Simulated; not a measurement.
# CO on a Si(100) slab cut from the P6_3/mmc phase: a probe moved over the surface at fixed height, part 4 of 4

How does the energy of CO on a Si(100) slab cut from the P6_3/mmc phase (16 atoms of substrate and one adsorbate in a 2 × 1 cell) change over two coordinates at once? A grid of runs gives the map.

DFT PBE+D3(BJ), scalar-relativistic, plane waves, PAW. Earlier steps stand in the parts before.

## Step 11: The run at (2/4, 1/4) of the map's two axes

The input, input.yaml:

```yaml
crystal:
  lattice:
    - [7.6310340394, 0.0, 0.0]
    - [0.0, 6.3129357895, 0.0]
    - [0.0, 0.0, 23.3818711397]
  atoms:
    - { symbol: Si, position: [0.0, 0.9369021388, 0.1710727074] }
    - { symbol: Si, position: [0.5, 0.9369021388, 0.1710727074] }
    - { symbol: Si, position: [0.0, 0.5630978612, 0.1710727074] }
    - { symbol: Si, position: [0.5, 0.5630978612, 0.1710727074] }
    - { symbol: Si, position: [0.25, 0.4369021388, 0.2181794972] }
    - { symbol: Si, position: [0.75, 0.4369021388, 0.2181794972] }
    - { symbol: Si, position: [0.25, 0.0630978612, 0.2181794972] }
    - { symbol: Si, position: [0.75, 0.0630978612, 0.2181794972] }
    - { symbol: Si, position: [0.25, 0.9332664454, 0.3129675409] }
    - { symbol: Si, position: [0.75, 0.9332664454, 0.3129675409] }
    - { symbol: Si, position: [0.25, 0.5667335546, 0.3129675409] }
    - { symbol: Si, position: [0.75, 0.5667335546, 0.3129675409] }
    - { symbol: Si, position: [0.0, 0.4266292815, 0.3520621207] }
    - { symbol: Si, position: [0.5, 0.4266292815, 0.3520621207] }
    - { symbol: Si, position: [0.0, 0.0733707185, 0.3520621207] }
    - { symbol: Si, position: [0.5, 0.0733707185, 0.3520621207] }
    - { symbol: O, position: [0.25, 0.6766292815, 0.497473922] }
    - { symbol: C, position: [0.25, 0.6766292815, 0.5466573254] }
basis:
  ecutwfc: 420
kpoints:
  mp_grid: { grid: [4, 4, 1] }
hamiltonian:
  xc: pbe
  pseudopotentials: { kind: paw, paw: { folder: soft_1 } }
  dispersion: d3bj
scf:
  occupations: { method: gaussian, width: 0.05 }
output:
  forces: true
  eigenvalues: true
efield:
  axis: 3
  dipole_correction: true
  ramp_width: 0.04
```

Command:

```bash
$ dft run input.yaml --threads 1 --pin off --max-ram 3072MiB --backend cpu --events-out ev --progress --plain --runs-dir out
```

What it wrote:

```text
Warning: RAYON_NUM_THREADS=1 ignored (pool sized by the plan → 1); use --threads N
Engine: dft, aarch64-unknown-linux-gnu
Pseudopotentials: kind: paw
Pseudopotential: Si, paw, valence charge 4, recommended cutoff 420 eV (normal), <dir>
Pseudopotential: O, paw, valence charge 6, recommended cutoff 420 eV (normal), <dir>
Pseudopotential: C, paw, valence charge 4, recommended cutoff 420 eV (normal), <dir>
Functional definition: PBE
  parameter kappa = 0.804
  parameter beta = 0.06672455060314922
  exchange = pbe_x(kappa = kappa, mu = beta*pi^2/3)
  correlation = pbe_c(beta = beta)
Crystal: 18 atoms, lattice volume = 1126.404 Å³
Basis set: ecut = 420 eV, 22067 PW (Γ), exchange–correlation on 108×90×320 points (8 copies of the dense FFT grid, shifted against one another)
Bands: 55, of which v1, the nominal top of the filled ones, is band 37 counted from 1 (36 counted from 0)
Symmetry: 2 space group operations
Space group: Pm (ITA 6), of the structure as read, at distance tolerance 1.0e-4 Å
k-points: 9 of 16 (time reversal used)
Non-local potential: Si, projectors of the file, l = 0: 2, l = 1: 2, l = 2: 1
Non-local potential: O, projectors of the file, l = 0: 2, l = 1: 2, l = 2: 1
Non-local potential: C, projectors of the file, l = 0: 2, l = 1: 2, l = 2: 1
PAW form: soft (Blöchl's): semilocal exchange-correlation on the pseudo side does not see the compensation charge
PAW one-centre angular grid: Si, 110 points (default); XC on 64 Gauss nodes
PAW one-centre angular grid: O, 110 points (default); XC on 64 Gauss nodes
PAW one-centre angular grid: C, 110 points (default); XC on 64 Gauss nodes
Initial wavefunctions: pseudopotential atomic-orbital guess
Functional: x = pbe(κ = 0.804, μ = 0.2195149727645171), c = pbe(β = 0.06672455060314922)
SCF iter   1: F=—  HF=-10989.018223 eV  |F-HF|=—  |Δ(HF+E_count)|=         —  Δρ=3.01e-2  dr2=1.23e1  ethr=3.10e-3  p=-0.000 e·Å  D=-2.09e-7 V/Å  ΔV_dip=0.00 eV  dr2_dipole=4.45e-4  V_vac-E_F(+/−)=6.15/6.15 eV  ⟨swp⟩=9.6  Hψ=3148  notcnv=0  defer=23
efield: sawtooth ramp at fractional position 0.8389 (placed from the atoms, in the widest stretch of the axis that holds none; the zero of the levels goes with the place), width 0.0400; the density the first Hamiltonian is built on has a dipole p = -0.000 e·Å; the dipole correction subtracts the counter field D = -2.09e-7 V/Å, which shifts the + side's vacuum level by +0.00 eV against the − side's; the planar-averaged density in the ramp window peaks in size at 2.7e-7 e/Å³
preconditioner: auto → LDOS  [metal: Δε(μ)=0.078 eV  Ē_g=7.770 eV  σ=0.050 eV  W_gap=0.50  n_scr=102 (ndim 8)  ℏωp=9.4 eV  f_vac=0.568  D(μ)=4.27/eV (n_scr^D=8)  β→1.0]
SCF iter   2: F=—  HF=-10988.583277 eV  |F-HF|=—  |Δ(HF+E_count)|=   4.35e-1  Δρ=3.44e-2  dr2=1.38e1  ethr=3.10e-3  p=0.218 e·Å  D=3.50e-2 V/Å  ΔV_dip=-0.82 eV  dr2_dipole=3.15e-1  V_vac-E_F(+/−)=3.76/4.58 eV  ⟨swp⟩=4.1  Hψ=1410  notcnv=0  defer=105
SCF iter   3: F=—  HF=-10988.044672 eV  |F-HF|=—  |Δ(HF+E_count)|=   5.39e-1  Δρ=2.84e-2  dr2=9.15e0  ethr=3.10e-3  p=-0.212 e·Å  D=-3.41e-2 V/Å  ΔV_dip=0.80 eV  dr2_dipole=4.48e-2  V_vac-E_F(+/−)=5.93/5.13 eV  ⟨swp⟩=3.8  Hψ=1358  notcnv=0  defer=108
SCF iter   4: F=—  HF=-10986.210808 eV  |F-HF|=—  |Δ(HF+E_count)|=    1.83e0  Δρ=1.14e-2  dr2=1.67e0  ethr=3.10e-3  p=-0.101 e·Å  D=-1.62e-2 V/Å  ΔV_dip=0.38 eV  dr2_dipole=2.20e-2  V_vac-E_F(+/−)=5.35/4.97 eV  ⟨swp⟩=2.0  Hψ=776  notcnv=0  defer=109
SCF iter   5: F=—  HF=-10985.850693 eV  |F-HF|=—  |Δ(HF+E_count)|=   3.60e-1  Δρ=2.34e-3  dr2=7.50e-2  ethr=2.25e-3  p=-0.011 e·Å  D=-1.75e-3 V/Å  ΔV_dip=0.04 eV  dr2_dipole=3.86e-4  V_vac-E_F(+/−)=4.87/4.83 eV  ⟨swp⟩=2.1  Hψ=717  notcnv=0  defer=108
SCF iter   6: F=—  HF=-10985.838781 eV  |F-HF|=—  |Δ(HF+E_count)|=   1.19e-2  Δρ=2.46e-4  dr2=1.24e-3  ethr=1.01e-4  p=0.007 e·Å  D=1.19e-3 V/Å  ΔV_dip=-0.03 eV  dr2_dipole=8.39e-7  V_vac-E_F(+/−)=4.73/4.76 eV  ⟨swp⟩=2.4  Hψ=886  notcnv=0  defer=108
SCF iter   7: F=—  HF=-10985.839060 eV  |F-HF|=—  |Δ(HF+E_count)|=   2.79e-4  Δρ=9.62e-5  dr2=2.49e-4  ethr=1.67e-6  p=0.006 e·Å  D=8.97e-4 V/Å  ΔV_dip=-0.02 eV  dr2_dipole=8.84e-7  V_vac-E_F(+/−)=4.72/4.74 eV  ⟨swp⟩=2.0  Hψ=673  notcnv=0  defer=108
SCF iter   8: F=—  HF=-10985.839080 eV  |F-HF|=—  |Δ(HF+E_count)|=   1.97e-5  Δρ=3.82e-5  dr2=3.07e-5  ethr=3.37e-7  p=0.004 e·Å  D=6.66e-4 V/Å  ΔV_dip=-0.02 eV  dr2_dipole=5.34e-8  V_vac-E_F(+/−)=4.72/4.73 eV  ⟨swp⟩=2.0  Hψ=645  notcnv=0  defer=108
SCF iter   9: F=—  HF=-10985.839078 eV  |F-HF|=—  |Δ(HF+E_count)|=   2.27e-6  Δρ=1.41e-5  dr2=4.81e-6  ethr=4.15e-8  p=0.003 e·Å  D=5.54e-4 V/Å  ΔV_dip=-0.01 eV  dr2_dipole=1.09e-8  V_vac-E_F(+/−)=4.72/4.73 eV  ⟨swp⟩=2.1  Hψ=728  notcnv=0  defer=108
SCF iter  10: F=—  HF=-10985.839078 eV  |F-HF|=—  |Δ(HF+E_count)|=   7.26e-7  Δρ=4.08e-6  dr2=3.49e-7  ethr=6.50e-9  p=0.003 e·Å  D=5.09e-4 V/Å  ΔV_dip=-0.01 eV  dr2_dipole=1.92e-8  V_vac-E_F(+/−)=4.72/4.73 eV  ⟨swp⟩=2.0  Hψ=637  notcnv=0  defer=108
SCF iter  11: F=-10985.839079 eV  HF=-10985.839079 eV  |F-HF|=1.95e-8  |Δ(HF+E_count)|=   2.56e-7  Δρ=1.11e-6  dr2=2.35e-8  ethr=1.35e-10  p=0.003 e·Å  D=5.07e-4 V/Å  ΔV_dip=-0.01 eV  dr2_dipole=5.86e-11  V_vac-E_F(+/−)=4.72/4.73 eV  ⟨swp⟩=21.8  Hψ=4074  notcnv=0
SCF 1 converged in 11 iterations: F = -10985.839079 eV  dr2 = 2.35e-8
SCF converged after 11 iterations
Free energy (F): -10985.839079 eV
Harris-Foulkes:  -10985.839079 eV  (|F-HF|=1.95e-8)
Internal energy: -10985.834625 eV  (E = F + TS)
E sigma→0 (E₀):  -10985.836852 eV
Entropy (-TS):   -0.004454 eV (-0.247 meV/atom)
Fermi energy:    -1.400701 eV
Dipole field:    D = 0.000511 V/Å  (p = 0.003181 e·Å, saw-weighted, corrected)
Work function:   Φ+ = 4.7172 eV   Φ− = 4.7291 eV
Levels:          The Fermi level and band energies are counted from a zero that moves with the ramp; work functions are not
--- Per-component energies (eV) ---
  E_band       = -517.717342
  E_kinetic    = 881.237489
  E_local      = -17483.397464  (includes V_loc(G=0)·N_el)
  E_nonlocal   = 444.613033
  E_hartree    = 8304.120881
  E_xc         = -1008.564190
  E_vxc        = -894.454589  (∫ρ·V_xc dr)
  E_paw        = -8445.342400  (= ΣΔE_a)
  E_vpaw       = -74.010809  (= ΣTr[D̂ρ^β])
  E_aug_tail   = 0.001395  (compensation charges beyond the density's cutoff)
  E_efield     = 0.000001  (sawtooth field / dipole correction)
  E_vefield    = 0.053960  (∫n·V_field dr)
  E_ewald      = 6325.750438
  E_disp       = -4.253809  (pairwise vdW)
  E_smearing   = -0.004454  (= −TS)
  E_closure    = 0.000000  (closes the sum)
  Σ components = -10985.839079   (vs F -10985.839079, Δ=0.00e0)
--- Forces (eV/Å), atoms counted from 1 ---
  atom   1  Si     0.00041768    -0.78266909     0.62336156
  atom   2  Si    -0.00041768    -0.78266909     0.62336156
  atom   3  Si    -0.00094538     0.78257941     0.62162749
  atom   4  Si     0.00094538     0.78257941     0.62162749
  atom   5  Si     0.00000000     0.01539912    -0.58541687
  atom   6  Si     0.00000000     0.01518486    -0.58911662
  atom   7  Si     0.00000000    -0.01631142    -0.58873924
  atom   8  Si     0.00000000    -0.01513254    -0.59077286
  atom   9  Si     0.00000000    -0.00322075    -0.00058165
  atom  10  Si     0.00000000    -0.00184260    -0.00166303
  atom  11  Si     0.00000000     0.00386561     0.00216523
  atom  12  Si     0.00000000     0.00196006    -0.00195847
  atom  13  Si     0.00410804    -0.07008383    -0.02394493
  atom  14  Si    -0.00410804    -0.07008383    -0.02394493
  atom  15  Si     0.00314326     0.06892774    -0.01939450
  atom  16  Si    -0.00314326     0.06892774    -0.01939450
  atom  17  O      0.00000000     0.00374406     1.50824074
  atom  18  C      0.00000000    -0.00115353    -1.55552926
  max |Σ_I F_I| component: 7.28e-5 eV/Å
--- Band table (eV; the first three rows and the last of 9) ---
  k-point 0: bands = ["-25.8808", "-13.0638", "-11.7496", "-11.3714", "-11.0025", "-10.6969", "-10.4471", "-9.7889", "-9.3895", "-9.3040", "-8.9704", "-8.6552", "-8.5145", "-8.5123", "-8.2316", "-7.7733", "-7.1202", "-6.7790", "-5.9249", "-5.8172", "-5.6823", "-5.3974", "-5.2119", "-4.8267", "-4.7542", "-4.0664", "-4.0448", "-3.8679", "-3.0732", "-3.0389", "-2.7481", "-2.6464", "-2.4384", "-2.3057", "-2.0063", "-1.5060", "-1.4679", "-1.3386", "-1.1184", "-0.2047", "0.0675", "0.2994", "0.7003", "0.8122", "0.9476", "0.9924", "1.1619", "1.6510", "1.6584", "1.6655", "1.6920", "1.8100", "2.0571", "2.0945", "2.4659"]
  k-point 1: bands = ["-25.8808", "-12.8614", "-11.5552", "-11.3654", "-11.1866", "-11.0012", "-10.3321", "-10.0928", "-9.8807", "-9.7022", "-8.7394", "-8.5148", "-8.5142", "-8.1443", "-7.8440", "-7.6416", "-7.3283", "-7.3229", "-5.9233", "-5.8722", "-5.1057", "-5.0569", "-4.7597", "-4.6294", "-4.1398", "-3.9003", "-3.5455", "-3.4592", "-3.4251", "-3.3644", "-2.9139", "-2.7944", "-2.4910", "-2.4785", "-2.1467", "-1.8513", "-1.5724", "-1.4517", "-1.0755", "-0.4573", "-0.0394", "0.1656", "0.3040", "0.6094", "0.9121", "0.9561", "0.9601", "1.0193", "1.5085", "1.6609", "1.7830", "1.8846", "2.0755", "2.1585", "2.4288"]
  k-point 2: bands = ["-25.8808", "-12.3044", "-12.2307", "-11.0336", "-11.0055", "-10.9217", "-10.7288", "-10.5593", "-10.1778", "-9.6225", "-8.5172", "-8.5165", "-8.3928", "-8.2594", "-8.1183", "-8.0566", "-6.9806", "-6.8710", "-5.9145", "-5.4418", "-5.4116", "-4.1432", "-4.1149", "-4.0769", "-3.7846", "-3.7454", "-3.7289", "-3.6953", "-3.4693", "-3.4286", "-3.3899", "-2.5930", "-2.4818", "-2.4368", "-2.3819", "-2.3701", "-1.9261", "-1.1689", "-0.9588", "-0.6632", "-0.4161", "0.2734", "0.4553", "0.4789", "0.6132", "0.7085", "0.8236", "0.8979", "0.9495", "0.9721", "1.0683", "1.6740", "1.6817", "1.7566", "1.8190"]
  k-point 8: bands = ["-25.8808", "-11.7657", "-11.7649", "-11.7111", "-11.7101", "-11.0032", "-10.5375", "-10.5366", "-10.3998", "-10.3977", "-8.5160", "-8.5148", "-7.5230", "-7.5227", "-7.3889", "-7.3886", "-6.1609", "-6.1605", "-6.0861", "-6.0856", "-5.9148", "-4.8606", "-4.8588", "-4.6662", "-4.6616", "-4.0538", "-4.0529", "-3.9235", "-3.9235", "-3.4089", "-3.4078", "-3.3057", "-3.3032", "-2.0615", "-2.0593", "-1.8612", "-1.8570", "-1.1185", "-1.1185", "-0.8761", "-0.8654", "0.8956", "0.9415", "0.9989", "1.0042", "1.0806", "1.0880", "1.9565", "1.9576", "1.9852", "2.0052", "2.6587", "2.6815", "2.8941", "2.8968"]
```

Wall time 55 s (1 thread of Arm Neoverse V2, shared host); peak memory 1 GiB.

From the log: work function 4.72 eV.

## Step 12: All points together

12 points were computed, 4 more follow by symmetry. Energies in meV, from the lowest computed point:

```csv
"position of O17 along the second surface vector, from above Si13 ↓, position of O17 along the first surface vector, from above Si13 →",0/4,1/4,2/4,3/4
3/4,45.0,24.2,5.8,24.2
2/4,17.4,9.6,2.3,9.6
1/4,7.2,3.6,0.0,3.6
0/4,36.1,19.8,5.1,19.8
```

The dipole moment (e·Å) at each point:

| position of O17 along the second surface vector, from above Si13 ↓, position of O17 along the first surface vector, from above Si13 → | 0/4 | 1/4 | 2/4 | 3/4 |
| --- | --- | --- | --- | --- |
| 3/4 | 0.027 | 0.017 | 0.009 | 0.017 |
| 2/4 | 0.019 | 0.012 | 0.006 | 0.012 |
| 1/4 | 0.010 | 0.007 | 0.003 | 0.007 |
| 0/4 | 0.028 | 0.018 | 0.009 | 0.018 |

## Step 13: Results

The summary covers parts 1 to 4.

```
                                         quantity                                                                                                              value
                                     lowest point                                                                                   (2/4, 1/4) of the map's two axes
                           highest computed point                                                        (0/4, 3/4) of the map's two axes, 45.0 meV above the lowest
                              dipole moment (e·Å)  0.003 at (2/4, 1/4) of the map's two axes to 0.028 at (0/4, 0/4) of the map's two axes; 0.003 at the lowest point
                              time for all points                                                                                    12 min on 1 thread, shared host
step 5, run with n_extra_bands 4 (against step 4)                                                                                                       0.0 meV/atom
```

The lowest computed point is at (2/4, 1/4) of the map's two axes. The highest computed point, (0/4, 3/4) of the map's two axes, lies 45.0 meV above the lowest. The host is rigid and the atom is kept to this plane, so wells and barriers of the map are not those of diffusion. Spin polarisation is off in the runs that give these values; a magnetic solution could lie lower.
